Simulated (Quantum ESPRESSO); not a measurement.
This Quantum ESPRESSO 7.5 run on RuRh needs a look.

The input pw.in:

```
&CONTROL
  calculation = 'scf'
  prefix = 'pwscf'
  outdir = './tmp'
  pseudo_dir = './pseudo'
  tprnfor = .true.
  tstress = .true.
  disk_io = 'nowf'
/
&SYSTEM
  ibrav = 0
  nat = 2
  ntyp = 2
  ecutwfc = 52
  ecutrho = 414
  nbnd = 18
  occupations = 'smearing'
  smearing = 'fd'
  degauss = 0.00367493
  tot_charge = 8
/
&ELECTRONS
  conv_thr = 4d-10
  electron_maxstep = 80
  mixing_beta = 0.5
/
ATOMIC_SPECIES
Rh   102.9055 rh_pbesol_v1.4.uspp.F.UPF
Ru   101.0700 ru_pbesol_v1.2.uspp.F.UPF
CELL_PARAMETERS angstrom
   2.7094150211    0.0000000000    0.0000000000
  -1.3547075106    2.3464222377    0.0000000000
   0.0000000000    0.0000000000    4.2983681000
ATOMIC_POSITIONS crystal
Rh     0.6666666667    0.3333333333    0.0000000000
Ru     0.0000000000    0.0000000000    0.5000000000
K_POINTS automatic
11 11 6 0 0 0
```

Potentials or basis: GBRV 1.5 PBEsol.

Launch:

```sh
$ OMP_NUM_THREADS=1 mpirun -n 2 pw.x -nk 2 -in pw.in > pw.out
```

pw.out:

```text
This program is part of the open-source Quantum ESPRESSO suite
     for quantum simulation of materials; please cite
         "P. Giannozzi et al., J. Phys.:Condens. Matter 21 395502 (2009);
         "P. Giannozzi et al., J. Phys.:Condens. Matter 29 465901 (2017);
         "P. Giannozzi et al., J. Chem. Phys. 152 154105 (2020);
     in publications or presentations arising from this work. More details at

     Message from routine setup:
     using ibrav=0 with symmetry is DISCOURAGED, use correct ibrav instead

     K-points division:     npool     =       2
     Subspace diagonalization in iterative solution of the eigenvalue problem:
     a serial algorithm will be used

     G-vector sticks info
     --------------------
     sticks:   dense  smooth     PW     G-vecs:    dense   smooth      PW
     Sum         745     379    121                26213     9355    1677

     Using Slab Decomposition
[... 385 lines left out ...]
     Davidson diagonalization with overlap
     ethr =  2.18E-12,  avg # of iterations =  2.1

     negative rho (up, down):  1.520E-01 0.000E+00

     End of self-consistent calculation

[... 384 lines left out ...]
     the Fermi energy is    18.4170 ev

!    total energy              =    -377.29897923 Ry
     estimated scf accuracy    <          1.2E-11 Ry
     smearing contrib. (-TS)   =      -0.00278228 Ry
     internal energy E=F+TS    =    -377.29619695 Ry

     The total energy is F=E-TS. E is the sum of the following terms:
     one-electron contribution =     -69.34469389 Ry
     hartree contribution      =      45.48103750 Ry
     xc contribution           =     -46.15882429 Ry
     ewald contribution        =    -307.27371628 Ry

     convergence has been achieved in  27 iterations

     negative rho (up, down):  1.520E-01 0.000E+00

     Forces acting on atoms (cartesian axes, Ry/au):

     atom    1 type  1   force =     0.00000000    0.00000000    0.00000000
     atom    2 type  2   force =     0.00000000    0.00000000    0.00000000

     Total force =     0.000000     Total SCF correction =     0.000000

     Computing stress (Cartesian axis) and pressure

     negative rho (up, down):  1.520E-01 0.000E+00
          total   stress  (Ry/bohr**3)                   (kbar)     P=   -12662.04
  -0.08613239  -0.00000000  -0.00000000       -12670.51       -0.00       -0.00
  -0.00000000  -0.08613239  -0.00000000           -0.00   -12670.51       -0.00
   0.00000000  -0.00000000  -0.08595954            0.00       -0.00   -12645.08

=------------------------------------------------------------------------------=
   JOB DONE.
=------------------------------------------------------------------------------=
```

**Question.** How did it end, and where is the flaw?

**Answer.** The calculation finished and met its thresholds. The input holds a flaw that was put in on purpose: far too large a charge (tot_charge = 8). The program doesn't stop on it, so the numbers can't be trusted though the run ends normally.

Cost: the PBEsol single point behind this (2 atoms in its input) took 34 s (wall time) on 2 MPI ranks of Arm Neoverse V1. The host was shared, so the time is rough.
